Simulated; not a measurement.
# GaH₄+ (singlet): the correlation ladder at scale of all distances = 1.735, cc-pVDZ

How much of the correlation energy of GaH₄+ (singlet) does each wave-function method recover here?

Program: an electronic-structure code, Gaussian basis. Level of theory: cc-pVDZ, core rule «outside noble gas», up to 14 orbitals frozen. These are calculated values, not measurements.

The runs, in order: UHF; CCSD(T) on RHF; CCSD(T) on UHF; BCCD(T) on RHF; CISD; CCSDT(Q) on RHF; CCSDT(Q) on UHF; CASSCF and MRCISD+Q, 2 electrons in 2 orbitals; CASSCF and NEVPT2, 2 electrons in 2 orbitals; CASSCF and MRCISD+Q, 6 electrons in 8 orbitals; CASSCF and MRCISD+Q(relaxed), 6 electrons in 8 orbitals; CASSCF and NEVPT2, 6 electrons in 8 orbitals; Full CI.

13 further runs of the same task are left out: 6 for a known fault of the program, 7 that didn't finish.

**1. The geometry**

The geometry derives from a PBE0/def2-TZVP stationary point (not a proven minimum). All distances are scaled together. No spin-orbit coupling is included. The filled d shell of Ga may be among the frozen orbitals whatever the setting's name suggests; the logs give the count.

5 atoms, charge 1, spin multiplicity 1.

Atoms are counted from 1 here; the program's logs count them from 0.

No contacts short enough for the rule that draws bonds.

In the tables R marks a restricted determinant and U an unrestricted one; 'pair' is the active space of 2 electrons in 2 orbitals; 'valence' is the active space of 6 electrons in 8 orbitals; energies count from the table's Hartree-Fock row.

**2. UHF**

in.yaml

```yaml
crystal:
  periodic: [false, false, false]
  atoms:
    - {symbol: Ga, position_ang: [0.000000, 0.000000, -0.095761]}
    - {symbol: H, position_ang: [0.000000, 2.638368, -0.343382]}
    - {symbol: H, position_ang: [0.000000, 0.663676, 3.655455]}
    - {symbol: H, position_ang: [0.000000, -2.638368, -0.343382]}
    - {symbol: H, position_ang: [0.000000, -0.663676, 3.655455]}
basis:
  gaussian: {orbitals: cc-pVDZ}
total_charge: 1
magnetization: {spin_polarized: true, initial_magnetization: 0}
hamiltonian: {xc: hf}
output: {orbitals: {seedname: orbitals}}
```

Run with:

```
dft run in.yaml --threads 1 --pin off --events-out ev --progress --plain --max-ram 2393MiB
```

The program printed:

```text
Functional definition: HF
  name "HF"
  cite "Fock, Z. Phys. 61, 126 (1930) doi:10.1007/BF01340294"
  parent pbe
  exchange = exact_x
  correlation = 0
497 factors; integrals over basis functions are off by at most 8.1e-4 eV
mean field evaluation 1: about -52378.7187 eV, gradient 3.3e0 eV
mean field evaluation 2: about -52378.7231 eV, gradient 3.3e0 eV
mean field evaluation 4: about -52379.0593 eV, gradient 5.6e-1 eV
mean field evaluation 8: about -52379.0702 eV, gradient 7.4e-4 eV
mean field evaluation 16: about -52382.4110 eV, gradient 2.9e0 eV
mean field evaluation 32: about -52382.6989 eV, gradient 2.5e-4 eV
mean field evaluation 64: about -52379.8514 eV, gradient 5.5e-1 eV
mean field -52382.70066341 eV, -1925.0287431107 hartree, gradient 8.8e-6 eV, S^2 1.293952; 4 other end points of the search recorded, 0 dependent functions left out
reference -52382.70066341 eV, -1925.0287431107 hartree; 17, 17 occupied and 30, 30 virtual orbitals, 497 factors
Total energy: -52382.70066341 eV, -1925.0287431107 hartree
```

Run time: 0.96 s. Hardware: 1 thread of Arm Neoverse V2, shared host.

From the report: ⟨S²⟩ of the determinant 1.294 (pure singlet: 0.00). The determinant is far from a pure spin state, so its energy mixes those of several spin states (harmless only where they are near-degenerate, as at dissociation).

The unrestricted solution breaks the spin symmetry, so the restricted determinant is unstable here.

**3. CCSD(T) on RHF**

in.yaml: that of step 2 with these lines changed.

```diff
@@ -11,4 +11,3 @@
 total_charge: 1
-magnetization: {spin_polarized: true, initial_magnetization: 0}
-hamiltonian: {xc: hf}
-output: {orbitals: {seedname: orbitals}}
+magnetization: {spin_polarized: false}
+correlation: {method: ccsd_t, electrons: outside_noble_gas}
```

Same command.

The program printed, cut to the lines that bear on the results:

```text
Functional definition: HF
  name "HF"
  cite "Fock, Z. Phys. 61, 126 (1930) doi:10.1007/BF01340294"
  parent pbe
[...]
497 factors; integrals over basis functions are off by at most 8.1e-4 eV
[...]
mean field -52379.07015478 eV, -1924.8953243794 hartree, gradient 1.2e-6 eV, S^2 0.000000; 0 other end points of the search recorded, 0 dependent functions left out; unrestricted orbitals would lower it
[...]
unrestricted determinant -52382.70066341 eV, -1925.0287431106 hartree, S^2 1.2940
14 core orbitals not correlated: weight in the atoms' cores, before any rotation towards them, 1.000 or more for the frozen orbitals, at most 0.000 for the correlated occupied ones
reference -52379.07015478 eV, -1924.8953243794 hartree; 3, 3 occupied and 30, 30 virtual orbitals, 497 factors
second order -3.30175315 eV of doubles, -0.00000000 eV of singles
cycle   1  -3.50038289 eV  change    -1.1e0 eV  update   1.6e-1
[...]
cycle  20  -5.91720665 eV  change    1.6e-6 eV  update   7.7e-7
perturbative correction -0.24334573 eV, -0.0089427905 hartree
WARN: the results are in doubt because among natural orbitals full CI differs from the method by +0.085 eV
Total energy: -52385.23070716 eV, -1925.1217205034 hartree
In doubt: among natural orbitals full CI differs from the method by +0.085 eV
```

It took 1.6 s on 1 thread of Arm Neoverse V2, shared host.

From the report: correlation -6.1606 eV; T1 0.108; largest double amplitude 0.80. Mind the lines of doubt at the end of the log.

**4. CCSD(T) on UHF**

in.yaml: that of step 3 with these lines changed.

```diff
@@ -11,3 +11,3 @@
 total_charge: 1
-magnetization: {spin_polarized: false}
+magnetization: {spin_polarized: true, initial_magnetization: 0}
 correlation: {method: ccsd_t, electrons: outside_noble_gas}
```

The command is unchanged.

The program printed, cut to the lines that bear on the results:

```text
Functional definition: HF
  name "HF"
  cite "Fock, Z. Phys. 61, 126 (1930) doi:10.1007/BF01340294"
  parent pbe
[...]
497 factors; integrals over basis functions are off by at most 8.1e-4 eV
[...]
mean field -52382.70066341 eV, -1925.0287431107 hartree, gradient 1.5e-6 eV, S^2 1.293952; 12 other end points of the search recorded, 0 dependent functions left out
determinant -52382.70066341 eV, -1925.0287431107 hartree, with singles and doubles -52385.04052790 eV, -1925.1147315446 hartree
determinant -52382.69890532 eV, -1925.0286785020 hartree, with singles and doubles -52385.04069797 eV, -1925.1147377947 hartree
determinant -52379.87058096 eV, -1924.9247394990 hartree, with singles and doubles -52380.98046408 eV, -1924.9655269512 hartree
determinant -52379.28903972 eV, -1924.9033682523 hartree, with singles and doubles -52380.58725691 eV, -1924.9510768542 hartree
determinant -52379.28278953 eV, -1924.9031385621 hartree, with singles and doubles -52380.59834368 eV, -1924.9514842854 hartree
determinant -52379.21124174 eV, -1924.9005092293 hartree, with singles and doubles -52380.65230099 eV, -1924.9534671801 hartree
determinant -52382.70066341 eV, -1925.0287431107 hartree, with singles and doubles -52385.03930479 eV, -1925.1146865960 hartree
determinant -52382.69890532 eV, -1925.0286785020 hartree, with singles and doubles -52385.03941304 eV, -1925.1146905741 hartree
14 core orbitals not correlated: weight in the atoms' cores, before any rotation towards them, 1.000 or more for the frozen orbitals, at most 0.000 for the correlated occupied ones
reference -52382.69890532 eV, -1925.0286785020 hartree; 3, 3 occupied and 30, 30 virtual orbitals, 497 factors
second order -1.22259030 eV of doubles, -0.00000000 eV of singles
cycle   1  -2.34050760 eV  change    1.2e-7 eV  update   2.7e-6
perturbative correction -0.01102109 eV, -0.0004050177 hartree
Total energy: -52385.05043401 eV, -1925.1150955875 hartree
```

Run time: 4.1 s. Hardware: 1 thread of Arm Neoverse V2, shared host.

From the report: ⟨S²⟩ of the determinant 1.292 (pure singlet: 0.00); correlation -2.3515 eV; T1 0.089; largest double amplitude 0.13. The determinant is far from a pure spin state, so its energy mixes those of several spin states (harmless only where they are near-degenerate, as at dissociation).

**5. BCCD(T) on RHF**

in.yaml: that of step 4 with these lines changed.

```diff
@@ -11,3 +11,3 @@
 total_charge: 1
-magnetization: {spin_polarized: true, initial_magnetization: 0}
-correlation: {method: ccsd_t, electrons: outside_noble_gas}
+magnetization: {spin_polarized: false}
+correlation: {method: bccd_t, electrons: outside_noble_gas}
```

Launched as before.

The program printed, cut to the lines that bear on the results:

```text
Functional definition: HF
  name "HF"
  cite "Fock, Z. Phys. 61, 126 (1930) doi:10.1007/BF01340294"
  parent pbe
[...]
497 factors; integrals over basis functions are off by at most 8.1e-4 eV
[...]
mean field -52379.07015478 eV, -1924.8953243794 hartree, gradient 1.2e-6 eV, S^2 0.000000; 0 other end points of the search recorded, 0 dependent functions left out; unrestricted orbitals would lower it
[...]
unrestricted determinant -52382.70066341 eV, -1925.0287431106 hartree, S^2 1.2940
14 core orbitals not correlated: weight in the atoms' cores, before any rotation towards them, 1.000 or more for the frozen orbitals, at most 0.000 for the correlated occupied ones
reference -52379.07015478 eV, -1924.8953243794 hartree; 3, 3 occupied and 30, 30 virtual orbitals, 497 factors
second order -3.30175315 eV of doubles, -0.00000000 eV of singles
cycle   1  -3.55478541 eV  change    -1.1e0 eV  update   1.6e-1
[...]
cycle  23  -5.92836141 eV  change   -2.7e-6 eV  update   3.6e-7
perturbative correction -0.11858279 eV, -0.0043578373 hartree
WARN: these amplitudes may be one of several solutions (largest doubles amplitude 0.75, level shift 4.42 eV)
Total energy: -52385.11709899 eV, -1925.1175454800 hartree
```

It took 1.7 s on 1 thread of Arm Neoverse V2, shared host.

From the report: correlation -6.0469 eV; largest double amplitude 0.75. The report flags that the cluster equations may have other roots.

**6. CISD**

in.yaml: that of step 5 with these lines changed.

```diff
@@ -11,3 +11,2 @@
 total_charge: 1
-magnetization: {spin_polarized: false}
-correlation: {method: bccd_t, electrons: outside_noble_gas}
+correlation: {active_space: {ras: {orbitals: [3, 0, 30], electrons: 6, max_holes: 2, max_particles: 2}, fixed_orbitals: true}}
```

Same command.

The program printed:

```text
Functional definition: HF
  name "HF"
  cite "Fock, Z. Phys. 61, 126 (1930) doi:10.1007/BF01340294"
  parent pbe
  exchange = exact_x
  correlation = 0
497 factors; integrals over basis functions are off by at most 8.1e-4 eV
mean field evaluation 1: about -52378.7187 eV, gradient 4.7e0 eV
mean field evaluation 2: about -52378.7231 eV, gradient 4.7e0 eV
mean field evaluation 4: about -52379.0595 eV, gradient 7.9e-1 eV
mean field evaluation 8: about -52379.0702 eV, gradient 4.1e-4 eV
mean field -52379.07015478 eV, -1924.8953243794 hartree, gradient 1.2e-6 eV, S^2 0.000000; 0 other end points of the search recorded, 0 dependent functions left out
reference -52379.07015478 eV, -1924.8953243794 hartree; 17, 17 occupied and 30, 30 virtual orbitals, 497 factors
state -52383.94366398 eV, -1925.0744225388 hartree
Total energy: -52383.94366398 eV, -1925.0744225388 hartree
```

Wall time 0.66 s (1 thread of Arm Neoverse V2, shared host).

From the report: 3,327 determinants.

**7. CCSDT(Q) on RHF**

in.yaml: that of step 6 with these lines changed.

```diff
@@ -11,2 +11,3 @@
 total_charge: 1
-correlation: {active_space: {ras: {orbitals: [3, 0, 30], electrons: 6, max_holes: 2, max_particles: 2}, fixed_orbitals: true}}
+magnetization: {spin_polarized: false}
+correlation: {method: ccsdt_q, electrons: outside_noble_gas}
```

The command is unchanged.

The program printed, cut to the lines that bear on the results:

```text
Functional definition: HF
  name "HF"
  cite "Fock, Z. Phys. 61, 126 (1930) doi:10.1007/BF01340294"
  parent pbe
[...]
862 factors; integrals over basis functions are off by at most 2.2e-7 eV
[...]
mean field -52379.07014872 eV, -1924.8953241566 hartree, gradient 1.4e-6 eV, S^2 0.000000; 0 other end points of the search recorded, 0 dependent functions left out; unrestricted orbitals would lower it
[...]
unrestricted determinant -52382.70067642 eV, -1925.0287435887 hartree, S^2 1.2940
14 core orbitals not correlated: weight in the atoms' cores, before any rotation towards them, 1.000 or more for the frozen orbitals, at most 0.000 for the correlated occupied ones
reference -52379.07014872 eV, -1924.8953241566 hartree; 3, 3 occupied and 30, 30 virtual orbitals, 862 factors
second order -3.30182738 eV of doubles, -0.00000000 eV of singles
cycle   1  -3.50041799 eV  change    -1.1e0 eV  update   1.6e-1
[...]
cycle  26  -6.06199289 eV  change   -2.0e-7 eV  update   5.0e-8
perturbative correction 0.04963340 eV, 0.0018239939 hartree
WARN: these amplitudes may be one of several solutions (largest doubles amplitude 0.85, level shift 4.42 eV)
Total energy: -52385.08250821 eV, -1925.1162742924 hartree
```

Wall time 3.3 s (1 thread of Arm Neoverse V2, shared host).

From the report: correlation -6.0124 eV; T1 0.119; largest double amplitude 0.85. The report flags that the cluster equations may have other roots.

**8. CCSDT(Q) on UHF**

in.yaml: that of step 7 with these lines changed.

```diff
@@ -11,3 +11,3 @@
 total_charge: 1
-magnetization: {spin_polarized: false}
+magnetization: {spin_polarized: true, initial_magnetization: 0}
 correlation: {method: ccsdt_q, electrons: outside_noble_gas}
```

Same command.

The program printed, cut to the lines that bear on the results:

```text
Functional definition: HF
  name "HF"
  cite "Fock, Z. Phys. 61, 126 (1930) doi:10.1007/BF01340294"
  parent pbe
[...]
862 factors; integrals over basis functions are off by at most 2.2e-7 eV
[...]
mean field -52382.70067642 eV, -1925.0287435887 hartree, gradient 1.7e-6 eV, S^2 1.293955; 12 other end points of the search recorded, 0 dependent functions left out
determinant -52382.70067642 eV, -1925.0287435887 hartree, with singles and doubles -52385.04067029 eV, -1925.1147367773 hartree
determinant -52382.69891693 eV, -1925.0286789286 hartree, with singles and doubles -52385.04083135 eV, -1925.1147426963 hartree
determinant -52379.87061469 eV, -1924.9247407383 hartree, with singles and doubles -52380.98048729 eV, -1924.9655278041 hartree
determinant -52379.28904550 eV, -1924.9033684647 hartree, with singles and doubles -52380.58714326 eV, -1924.9510726776 hartree
determinant -52379.28279469 eV, -1924.9031387519 hartree, with singles and doubles -52380.60052306 eV, -1924.9515643764 hartree
determinant -52379.21124216 eV, -1924.9005092449 hartree, with singles and doubles -52380.65206576 eV, -1924.9534585355 hartree
determinant -52382.70067642 eV, -1925.0287435887 hartree, with singles and doubles -52385.03932249 eV, -1925.1146872465 hartree
determinant -52382.69891693 eV, -1925.0286789286 hartree, with singles and doubles -52385.03942940 eV, -1925.1146911754 hartree
14 core orbitals not correlated: weight in the atoms' cores, before any rotation towards them, 1.000 or more for the frozen orbitals, at most 0.000 for the correlated occupied ones
reference -52382.69891693 eV, -1925.0286789286 hartree; 3, 3 occupied and 30, 30 virtual orbitals, 862 factors
second order -1.22260418 eV of doubles, -0.00000000 eV of singles
cycle   1  -1.61160957 eV  change   -3.9e-1 eV  update   8.0e-2
[...]
cycle  33  -2.39588070 eV  change    1.2e-7 eV  update   1.9e-7
perturbative correction -0.00767061 eV, -0.0002818898 hartree
Total energy: -52385.10246824 eV, -1925.1170078102 hartree
```

Wall time 11 s (1 thread of Arm Neoverse V2, shared host).

From the report: ⟨S²⟩ of the determinant 1.292 (pure singlet: 0.00); correlation -2.4036 eV; T1 0.098; largest double amplitude 0.24. The determinant is far from a pure spin state, so its energy mixes those of several spin states (harmless only where they are near-degenerate, as at dissociation).

**9. CASSCF and MRCISD+Q, 2 electrons in 2 orbitals**

in.yaml: that of step 8 with these lines changed.

```diff
@@ -11,3 +11,2 @@
 total_charge: 1
-magnetization: {spin_polarized: true, initial_magnetization: 0}
-correlation: {method: ccsdt_q, electrons: outside_noble_gas}
+correlation: {method: fic_mrcisd_q, electrons: outside_noble_gas, active_space: {window: {electrons: 2, orbitals: 2}}}
```

Launched as before.

The program printed, cut to the lines that bear on the results:

```text
Functional definition: HF
  name "HF"
  cite "Fock, Z. Phys. 61, 126 (1930) doi:10.1007/BF01340294"
  parent pbe
[...]
497 factors; integrals over basis functions are off by at most 8.1e-4 eV
[...]
mean field -52379.07015478 eV, -1924.8953243794 hartree, gradient 1.2e-6 eV, S^2 0.000000; 0 other end points of the search recorded, 0 dependent functions left out; unrestricted orbitals would lower it
reference -52379.07015478 eV, -1924.8953243794 hartree; 17, 17 occupied and 30, 30 virtual orbitals, 497 factors
state -52382.60195175 eV, -1925.0251155239 hartree
contracted CI cycle   1: correlation 0.00000000 eV, 0.0000000000 hartree, residual 8.80e0 eV
contracted CI cycle   2: correlation -2.18001536 eV, -0.0801140869 hartree, residual 2.59e0 eV
contracted CI cycle   3: correlation -2.34105962 eV, -0.0860323542 hartree, residual 7.94e-1 eV
contracted CI cycle   4: correlation -2.35638952 eV, -0.0865957175 hartree, residual 2.44e-1 eV
contracted CI cycle   5: correlation -2.35795683 eV, -0.0866533154 hartree, residual 6.41e-2 eV
contracted CI cycle   6: correlation -2.35811678 eV, -0.0866591934 hartree, residual 2.84e-2 eV
contracted CI cycle   7: correlation -2.35813918 eV, -0.0866600166 hartree, residual 1.19e-2 eV
contracted CI cycle   8: correlation -2.35814396 eV, -0.0866601921 hartree, residual 4.17e-3 eV
contracted CI cycle   9: correlation -2.35814440 eV, -0.0866602081 hartree, residual 1.45e-3 eV
contracted CI cycle  10: correlation -2.35814445 eV, -0.0866602100 hartree, residual 3.76e-4 eV
contracted CI cycle  11: correlation -2.35814445 eV, -0.0866602101 hartree, residual 1.27e-4 eV
state -52382.60195175 eV, -1925.0251155239 hartree; corrected -52385.21623413 eV, -1925.1211886296 hartree
Total energy: -52385.21623413 eV, -1925.1211886296 hartree
```

Wall time 0.63 s (1 thread of Arm Neoverse V2, shared host).

From the report: 2 determinants; active occupations 1.19, 0.81.

**10. CASSCF and NEVPT2, 2 electrons in 2 orbitals**

in.yaml: that of step 9 with these lines changed.

```diff
@@ -11,2 +11,2 @@
 total_charge: 1
-correlation: {method: fic_mrcisd_q, electrons: outside_noble_gas, active_space: {window: {electrons: 2, orbitals: 2}}}
+correlation: {method: sc_nevpt2, electrons: outside_noble_gas, active_space: {window: {electrons: 2, orbitals: 2}}}
```

Launched as before.

The program printed:

```text
Functional definition: HF
  name "HF"
  cite "Fock, Z. Phys. 61, 126 (1930) doi:10.1007/BF01340294"
  parent pbe
  exchange = exact_x
  correlation = 0
497 factors; integrals over basis functions are off by at most 8.1e-4 eV
mean field evaluation 1: about -52378.7187 eV, gradient 4.7e0 eV
mean field evaluation 2: about -52378.7231 eV, gradient 4.7e0 eV
mean field evaluation 4: about -52379.0595 eV, gradient 7.9e-1 eV
mean field evaluation 8: about -52379.0702 eV, gradient 4.1e-4 eV
mean field -52379.07015478 eV, -1924.8953243794 hartree, gradient 1.2e-6 eV, S^2 0.000000; 0 other end points of the search recorded, 0 dependent functions left out; unrestricted orbitals would lower it
reference -52379.07015478 eV, -1924.8953243794 hartree; 17, 17 occupied and 30, 30 virtual orbitals, 497 factors
state -52382.60195175 eV, -1925.0251155239 hartree
state -52382.60195175 eV, -1925.0251155239 hartree; corrected -52384.21891719 eV, -1925.0845379077 hartree
Total energy: -52384.21891719 eV, -1925.0845379077 hartree
```

It took 0.51 s on 1 thread of Arm Neoverse V2, shared host.

From the report: 2 determinants; active occupations 1.19, 0.81.

**11. CASSCF and MRCISD+Q, 6 electrons in 8 orbitals**

in.yaml: that of step 10 with these lines changed.

```diff
@@ -11,2 +11,2 @@
 total_charge: 1
-correlation: {method: sc_nevpt2, electrons: outside_noble_gas, active_space: {window: {electrons: 2, orbitals: 2}}}
+correlation: {method: fic_mrcisd_q, electrons: outside_noble_gas, active_space: {window: {electrons: 6, orbitals: 8}, shells: [{species: Ga, l: s, shell: 4}, {species: Ga, l: p, shell: 4}, {species: H, l: s, shell: 1}]}}
```

The command is unchanged.

The program printed, cut to the lines that bear on the results:

```text
Functional definition: HF
  name "HF"
  cite "Fock, Z. Phys. 61, 126 (1930) doi:10.1007/BF01340294"
  parent pbe
[...]
862 factors; integrals over basis functions are off by at most 2.2e-7 eV
[...]
mean field -52379.07014872 eV, -1924.8953241566 hartree, gradient 1.4e-6 eV, S^2 0.000000; 0 other end points of the search recorded, 0 dependent functions left out; unrestricted orbitals would lower it
reference -52379.07014872 eV, -1924.8953241566 hartree; 17, 17 occupied and 30, 30 virtual orbitals, 862 factors
state -52384.73246430 eV, -1925.1034104162 hartree
contracted CI cycle   1: correlation 0.00000000 eV, 0.0000000000 hartree, residual 4.55e0 eV
contracted CI cycle   2: correlation -0.34625956 eV, -0.0127248043 hartree, residual 7.60e-1 eV
contracted CI cycle   3: correlation -0.35753487 eV, -0.0131391642 hartree, residual 1.73e-1 eV
contracted CI cycle   4: correlation -0.35807635 eV, -0.0131590631 hartree, residual 3.73e-2 eV
contracted CI cycle   5: correlation -0.35810387 eV, -0.0131600745 hartree, residual 1.02e-2 eV
contracted CI cycle   6: correlation -0.35810571 eV, -0.0131601423 hartree, residual 2.16e-3 eV
contracted CI cycle   7: correlation -0.35810580 eV, -0.0131601455 hartree, residual 4.79e-4 eV
state -52384.73246430 eV, -1925.1034104162 hartree; corrected -52385.09336154 eV, -1925.1166731449 hartree
Total energy: -52385.09336154 eV, -1925.1166731449 hartree
Checks for a lower state left out: starts, orbital_swaps
```

Wall time 2.5 s (1 thread of Arm Neoverse V2, shared host).

From the report: 842 determinants; active occupations 1.90, 1.88, 1.20, 0.80, 0.12, 0.03, 0.03, 0.03.

[end of part 1 of 2]
